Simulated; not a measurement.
# AsH+ (doublet): one geometry, many settings at distance As1–H2 = 1.368 Å

Aim: run AsH+ (doublet) at one geometry under a spread of methods and options, and see what each costs and gives.

The runs use an electronic-structure code, Gaussian basis; the settings change from run to run.

16 further runs of the same task are left out: 13 that didn't finish, 3 set aside as unsound or not needed.

## 1. The system

The geometry derives from a PBE0/def2-TZVP stationary point (not a proven minimum). One bond is set to the value named and the two fragments are kept rigid. No spin-orbit coupling is included. The filled d shell of As may be among the frozen orbitals whatever the setting's name suggests; the logs give the count.

2 atoms, charge 1, spin multiplicity 2.

Atoms are counted from 1 here; the program's logs count them from 0.

Bond lengths: As1–H2 1.368 Å.

## 2. CASSCF(5,4)/6-31G

File in.yaml:

```yaml
crystal:
  periodic: [false, false, false]
  atoms:
    - {symbol: As, position_ang: [0.000000, 0.000000, 0.000000]}
    - {symbol: H, position_ang: [0.000000, 0.000000, 1.368000]}
basis:
  gaussian: {orbitals: 6-31G}
total_charge: 1
magnetization: {spin_polarized: false, initial_magnetization: 1}
correlation: {active_space: {window: {electrons: 5, orbitals: 4}, states: [{multiplicity: 2, weights: [0.5, 1, 0.5, 1]}]}}
scf: {lower_state_search: off}
output: {forces: true}
```

Launch:

```
$ dft run in.yaml --threads 1 --pin off --events-out ev --progress --plain --max-ram 2393MiB
```

What it wrote:

```text
Functional definition: HF
  name "HF"
  cite "Fock, Z. Phys. 61, 126 (1930) doi:10.1007/BF01340294"
  parent pbe
  exchange = exact_x
  correlation = 0
these checks for a lower state are left out or cut short: stability, starts, cluster_reference, orbital_swaps, neighbouring_geometries, increment
456 factors; integrals over basis functions are off by at most 3.8e-8 eV
mean field evaluation 1: about -60791.7217 eV, gradient 7.1e0 eV
mean field evaluation 2: about -60791.7241 eV, gradient 7.1e0 eV
mean field evaluation 4: about -60791.8688 eV, gradient 6.8e-1 eV
mean field evaluation 8: about -60791.8697 eV, gradient 9.2e-5 eV
mean field -60791.86969315 eV, -2234.0600050139 hartree, gradient 1.2e-6 eV, S^2 0.750000; 0 other end points of the search recorded, 0 dependent functions left out
reference -60791.86969315 eV, -2234.0600050139 hartree; 17, 16 occupied and 14, 15 virtual orbitals, 456 factors
state -60792.15650326 eV, -2234.0705450912 hartree
state -60792.15650326 eV, -2234.0705450912 hartree
state -60788.37765170 eV, -2233.9316748578 hartree
state -60788.37765170 eV, -2233.9316748578 hartree
an earlier search ended where averaged states of different weights were degenerate, so these states were given the mean of their weights and the orbitals were optimised with it
the calculation of the forces begins
Total energy: -60790.26707748 eV, -2234.0011099745 hartree
Atom 0 at     0.000000     0.000000     0.000000 Å, force     0.000000    -0.000000    -4.493057 eV/Å
Atom 1 at     0.000000     0.000000     1.368000 Å, force    -0.000000     0.000000     4.493057 eV/Å
Dipole moment:     0.000000     0.000000     0.221896 e Å
Checks for a lower state left out: stability, starts, cluster_reference, orbital_swaps, neighbouring_geometries, increment
```

Run time: 0.72 s. Hardware: 1 thread of Arm Neoverse V2, shared host.

From the report: 24 determinants; active occupations (of the averaged states) 1.99, 1.49, 0.76, 0.76.

## 3. HF/6-31G*

File in.yaml:

```yaml
crystal:
  periodic: [false, false, false]
  atoms:
    - {symbol: As, position_ang: [0.000000, 0.000000, 0.000000]}
    - {symbol: H, position_ang: [0.000000, 0.000000, 1.368000]}
basis:
  gaussian: {orbitals: "6-31G*"}
total_charge: 1
magnetization: {spin_polarized: true, initial_magnetization: 1}
hamiltonian: {xc: hf}
output: {forces: true, orbitals: {seedname: orbitals}}
```

The command is unchanged.

What it wrote:

```text
Functional definition: HF
  name "HF"
  cite "Fock, Z. Phys. 61, 126 (1930) doi:10.1007/BF01340294"
  parent pbe
  exchange = exact_x
  correlation = 0
363 factors; integrals over basis functions are off by at most 4.8e-4 eV
mean field evaluation 1: about -60793.1954 eV, gradient 6.8e0 eV
mean field evaluation 2: about -60793.2123 eV, gradient 6.8e0 eV
mean field evaluation 4: about -60793.4855 eV, gradient 1.0e0 eV
mean field evaluation 8: about -60793.4925 eV, gradient 5.5e-4 eV
mean field evaluation 16: about -60793.4031 eV, gradient 7.5e-1 eV
mean field evaluation 32: about -60793.4135 eV, gradient 2.7e0 eV
mean field -60793.49247515 eV, -2234.1196411526 hartree, gradient 1.3e-5 eV, S^2 0.760091; 0 other end points of the search recorded, 0 dependent functions left out
the calculation of the forces begins
reference -60793.49247515 eV, -2234.1196411526 hartree; 17, 16 occupied and 20, 21 virtual orbitals, 363 factors
Total energy: -60793.49247515 eV, -2234.1196411526 hartree
Atom 0 at     0.000000     0.000000     0.000000 Å, force     0.000000     0.000000    -4.388382 eV/Å
Atom 1 at     0.000000     0.000000     1.368000 Å, force    -0.000000    -0.000000     4.388382 eV/Å
Dipole moment:    -0.000000    -0.000000     0.198701 e Å
```

It took 0.45 s on 1 thread of Arm Neoverse V2, shared host.

From the report: ⟨S²⟩ of the determinant 0.760 (pure doublet: 0.75).

## 4. CCSD/def2-SVPD

File in.yaml:

```yaml
crystal:
  periodic: [false, false, false]
  atoms:
    - {symbol: As, position_ang: [0.000000, 0.000000, 0.000000]}
    - {symbol: H, position_ang: [0.000000, 0.000000, 1.368000]}
basis:
  gaussian: {orbitals: def2-SVPD}
total_charge: 1
magnetization: {spin_polarized: false, initial_magnetization: 1}
hamiltonian: {xc: {name: B3LYP}}
correlation: {method: ccsd, electrons: outside_noble_gas}
scf: {lower_state_search: off}
```

Launched as before.

What it wrote:

```text
Functional definition: B3LYP
  name "B3LYP"
  cite "Stephens, Devlin, Chabalowski & Frisch, J. Phys. Chem. 98, 11623 (1994) doi:10.1021/j100096a001"
  cite "Becke, Phys. Rev. A 38, 3098 (1988) doi:10.1103/PhysRevA.38.3098"
  cite "Lee, Yang & Parr, Phys. Rev. B 37, 785 (1988) doi:10.1103/PhysRevB.37.785"
  cite "Vosko, Wilk & Nusair, Can. J. Phys. 58, 1200 (1980) doi:10.1139/p80-159"
  parameter a0 = 0.2
  parameter ax = 0.72
  parameter ac = 0.81
  exchange = (1 - a0 - ax)*slater_x + ax*b88_x + a0*exact_x
  correlation = (1 - ac)*vwn_rpa_c + ac*lyp_c
these checks for a lower state are left out or cut short: stability, starts, cluster_reference, orbital_swaps, neighbouring_geometries, increment
440 factors; integrals over basis functions are off by at most 1.2e-3 eV
mean field evaluation 1: about -60839.3161 eV, gradient 9.9e0 eV
mean field evaluation 2: about -60839.3179 eV, gradient 9.9e0 eV
mean field evaluation 4: about -60839.6765 eV, gradient 1.2e0 eV
mean field evaluation 8: about -60839.6779 eV, gradient 3.1e-3 eV
mean field -60839.67791918 eV, -2235.8169249149 hartree, gradient 7.6e-6 eV, S^2 0.750000; 0 other end points of the search recorded, 0 dependent functions left out
14 core orbitals not correlated: weight in the atoms' cores, before any rotation towards them, 1.000 or more for the frozen orbitals, at most 0.000 for the correlated occupied ones
reference -60793.59156649 eV, -2234.1232826920 hartree; 3, 2 occupied and 29, 30 virtual orbitals, 440 factors
second order -1.89596309 eV of doubles, -0.14858886 eV of singles
cycle   1  -2.43567509 eV  change   -3.9e-1 eV  update   4.8e-2
cycle   2  -2.58435882 eV  change   -1.5e-1 eV  update   1.9e-2
cycle   3  -2.59333123 eV  change   -9.0e-3 eV  update   5.7e-3
cycle   4  -2.59456831 eV  change   -1.2e-3 eV  update   1.5e-3
cycle   5  -2.59426350 eV  change    3.0e-4 eV  update   5.3e-4
cycle   6  -2.59424209 eV  change    2.1e-5 eV  update   1.6e-4
cycle   7  -2.59430007 eV  change   -5.8e-5 eV  update   4.1e-5
cycle   8  -2.59428271 eV  change    1.7e-5 eV  update   1.2e-5
cycle   9  -2.59428061 eV  change    2.1e-6 eV  update   4.0e-6
Total energy: -60796.18584710 eV, -2234.2186207460 hartree
Checks for a lower state left out: stability, starts, cluster_reference, orbital_swaps, neighbouring_geometries, increment
```

Wall time 0.69 s (1 thread of Arm Neoverse V2, shared host).

From the report: correlation -2.5943 eV; T1 0.021; largest double amplitude 0.07. The orbitals are Kohn-Sham ones, so correlation energy and T1 don't compare with those on Hartree-Fock orbitals.

## 5. MP2 on ROHF/cc-pVTZ

File in.yaml:

```yaml
crystal:
  periodic: [false, false, false]
  atoms:
    - {symbol: As, position_ang: [0.000000, 0.000000, 0.000000]}
    - {symbol: H, position_ang: [0.000000, 0.000000, 1.368000]}
basis:
  gaussian: {orbitals: cc-pVTZ}
total_charge: 1
magnetization: {spin_polarized: false, initial_magnetization: 1}
correlation: {method: mp2, electrons: outside_noble_gas}
scf: {lower_state_search: off}
output: {forces: true}
```

Launched as before.

What it wrote:

```text
Functional definition: HF
  name "HF"
  cite "Fock, Z. Phys. 61, 126 (1930) doi:10.1007/BF01340294"
  parent pbe
  exchange = exact_x
  correlation = 0
these checks for a lower state are left out or cut short: starts, cluster_reference, orbital_swaps, neighbouring_geometries, increment
360 factors; integrals over basis functions are off by at most 6.3e-4 eV
mean field evaluation 1: about -60802.3330 eV, gradient 8.4e0 eV
mean field evaluation 2: about -60802.3346 eV, gradient 8.4e0 eV
mean field evaluation 4: about -60802.5720 eV, gradient 6.9e-1 eV
mean field evaluation 8: about -60802.5739 eV, gradient 1.4e-4 eV
mean field -60802.57386271 eV, -2234.4533759899 hartree, gradient 2.4e-6 eV, S^2 0.750000; 0 other end points of the search recorded, 0 dependent functions left out
14 core orbitals not correlated: weight in the atoms' cores, before any rotation towards them, 1.000 or more for the frozen orbitals, at most 0.000 for the correlated occupied ones
reference -60802.57386271 eV, -2234.4533759899 hartree; 3, 2 occupied and 40, 41 virtual orbitals, 360 factors
second order -2.24405131 eV of doubles, -0.07243068 eV of singles
the calculation of the forces begins
Total energy: -60804.89034470 eV, -2234.5385051328 hartree
Atom 0 at     0.000000     0.000000     0.000000 Å, force     0.000000     0.000000    -4.239483 eV/Å
Atom 1 at     0.000000     0.000000     1.368000 Å, force    -0.000000    -0.000000     4.239483 eV/Å
Dipole moment:     0.000000     0.000000     0.164271 e Å
Checks for a lower state left out: starts, cluster_reference, orbital_swaps, neighbouring_geometries, increment
```

Run time: 0.57 s. Hardware: 1 thread of Arm Neoverse V2, shared host.

## 6. NEVPT4(SD)(3,6)/6-31G

File in.yaml:

```yaml
crystal:
  periodic: [false, false, false]
  atoms:
    - {symbol: As, position_ang: [0.000000, 0.000000, 0.000000]}
    - {symbol: H, position_ang: [0.000000, 0.000000, 1.368000]}
basis:
  gaussian: {orbitals: 6-31G}
total_charge: 1
magnetization: {spin_polarized: false, initial_magnetization: 1}
correlation: {method: fic_nevpt4_sd, electrons: all, active_space: {window: {electrons: 3, orbitals: 6}, states: [{multiplicity: 2, weights: [1, 0.5, 0.5]}], root: 0}}
scf: {lower_state_search: off}
```

Same command.

What it wrote:

```text
Functional definition: HF
  name "HF"
  cite "Fock, Z. Phys. 61, 126 (1930) doi:10.1007/BF01340294"
  parent pbe
  exchange = exact_x
  correlation = 0
these checks for a lower state are left out or cut short: stability, starts, cluster_reference, orbital_swaps, neighbouring_geometries, increment
456 factors; integrals over basis functions are off by at most 3.8e-8 eV
mean field evaluation 1: about -60791.7217 eV, gradient 7.1e0 eV
mean field evaluation 2: about -60791.7241 eV, gradient 7.1e0 eV
mean field evaluation 4: about -60791.8688 eV, gradient 6.8e-1 eV
mean field evaluation 8: about -60791.8697 eV, gradient 9.2e-5 eV
mean field -60791.86969315 eV, -2234.0600050139 hartree, gradient 1.2e-6 eV, S^2 0.750000; 0 other end points of the search recorded, 0 dependent functions left out
reference -60791.86969315 eV, -2234.0600050139 hartree; 17, 16 occupied and 14, 15 virtual orbitals, 456 factors
state -60792.28691828 eV, -2234.0753377549 hartree
state -60792.25415581 eV, -2234.0741337561 hartree
state -60788.41352327 eV, -2233.9329931135 hartree
state -60792.28691828 eV, -2234.0753377549 hartree; corrected -60798.05525740 eV, -2234.2873203075 hartree
state -60792.25415581 eV, -2234.0741337561 hartree; corrected -60798.05046481 eV, -2234.2871441831 hartree
state -60788.41352327 eV, -2233.9329931135 hartree; corrected -60794.32074359 eV, -2234.1500794564 hartree
Total energy: -60798.05525740 eV, -2234.2873203075 hartree
Checks for a lower state left out: stability, starts, cluster_reference, orbital_swaps, neighbouring_geometries, increment
```

Run time: 1.9 s. Hardware: 1 thread of Arm Neoverse V2, shared host.

From the report: 45 determinants; active occupations (of the averaged states) 1.72, 0.78, 0.49, 0.01, 0.00, 0.00.

## 7. MRCISD+Q(relaxed)(3,6)/cc-pVDZ

File in.yaml:

```yaml
crystal:
  periodic: [false, false, false]
  atoms:
    - {symbol: As, position_ang: [0.000000, 0.000000, 0.000000]}
    - {symbol: H, position_ang: [0.000000, 0.000000, 1.368000]}
basis:
  gaussian: {orbitals: cc-pVDZ}
total_charge: 1
magnetization: {spin_polarized: false, initial_magnetization: 1}
correlation: {method: fic_mrcisd_q_relaxed, electrons: outside_noble_gas, active_space: {window: {electrons: 3, orbitals: 6}}}
```

Launched as before.

What it wrote:

```text
Functional definition: HF
  name "HF"
  cite "Fock, Z. Phys. 61, 126 (1930) doi:10.1007/BF01340294"
  parent pbe
  exchange = exact_x
  correlation = 0
373 factors; integrals over basis functions are off by at most 9.5e-4 eV
mean field evaluation 1: about -60800.4208 eV, gradient 6.3e0 eV
mean field evaluation 2: about -60800.4218 eV, gradient 6.3e0 eV
mean field evaluation 4: about -60800.5917 eV, gradient 1.9e-1 eV
mean field evaluation 8: about -60800.5919 eV, gradient 2.2e-5 eV
mean field evaluation 16: about -60800.5919 eV, gradient 1.6e-4 eV
mean field -60800.59185003 eV, -2234.3805383672 hartree, gradient 1.1e-6 eV, S^2 0.750000; 2 other end points of the search recorded, 0 dependent functions left out
reference -60800.59185003 eV, -2234.3805383672 hartree; 17, 16 occupied and 15, 16 virtual orbitals, 373 factors
state -60801.62678990 eV, -2234.4185717060 hartree
contracted CI cycle   1: correlation -0.00000000 eV, -0.0000000000 hartree, residual 8.76e0 eV
contracted CI cycle   2: correlation -1.30916700 eV, -0.0481109999 hartree, residual 1.78e0 eV
contracted CI cycle   3: correlation -1.37968099 eV, -0.0507023414 hartree, residual 7.03e-1 eV
contracted CI cycle   4: correlation -1.39067497 eV, -0.0511063624 hartree, residual 3.13e-1 eV
contracted CI cycle   5: correlation -1.39295347 eV, -0.0511900958 hartree, residual 1.25e-1 eV
contracted CI cycle   6: correlation -1.39332778 eV, -0.0512038514 hartree, residual 4.32e-2 eV
contracted CI cycle   7: correlation -1.39337102 eV, -0.0512054406 hartree, residual 1.51e-2 eV
contracted CI cycle   8: correlation -1.39337718 eV, -0.0512056671 hartree, residual 6.22e-3 eV
contracted CI cycle   9: correlation -1.39337826 eV, -0.0512057067 hartree, residual 2.62e-3 eV
contracted CI cycle  10: correlation -1.39337845 eV, -0.0512057136 hartree, residual 1.19e-3 eV
contracted CI cycle  11: correlation -1.39337849 eV, -0.0512057150 hartree, residual 5.81e-4 eV
state -60801.62678990 eV, -2234.4185717060 hartree; corrected -60803.06356386 eV, -2234.4713721751 hartree
Total energy: -60803.06356386 eV, -2234.4713721751 hartree
```

Wall time 2.5 s (1 thread of Arm Neoverse V2, shared host).

From the report: 90 determinants; active occupations 1.93, 0.99, 0.05, 0.01, 0.01, 0.01.

## 8. The runs in one table

Where basis and cores are those of an earlier FCI/cc-pVTZ run (-60805.5342 eV), and the state is the same kind, the miss against it is given.

| level | correlated | functions | energy (eV) | from FCI (meV) | time |
| --- | --- | --- | --- | --- | --- |
| CASSCF(5,4)/6-31G (mean of several states) |  | 31 | -60790.2671 |  | 0.72 s |
| HF/6-31G* |  | 37 | -60793.4925 |  | 0.45 s |
| CCSD/def2-SVPD (on B3LYP orbitals) | outside noble gas | 46 | -60796.1858 |  | 0.69 s |
| MP2 on ROHF/cc-pVTZ | outside noble gas | 57 | -60804.8903 | 643.9 | 0.57 s |
| NEVPT4(SD)(3,6)/6-31G (lowest root of an average) | all | 31 | -60798.0553 |  | 1.9 s |
| MRCISD+Q(relaxed)(3,6)/cc-pVDZ | outside noble gas | 32 | -60803.0636 |  | 2.5 s |

## 9. Outcome

```
quantity                                  value
    runs                                      6
quickest                      HF/6-31G*, 0.45 s
 slowest  MRCISD+Q(relaxed)(3,6)/cc-pVDZ, 2.5 s
```

**Reading.** Total energies in different bases, with other cores or another treatment of relativity can't be set against each other. MRCISD+Q(relaxed)(3,6)/cc-pVDZ took 5 times as long as HF/6-31G*; the jobs differ in more than the method.
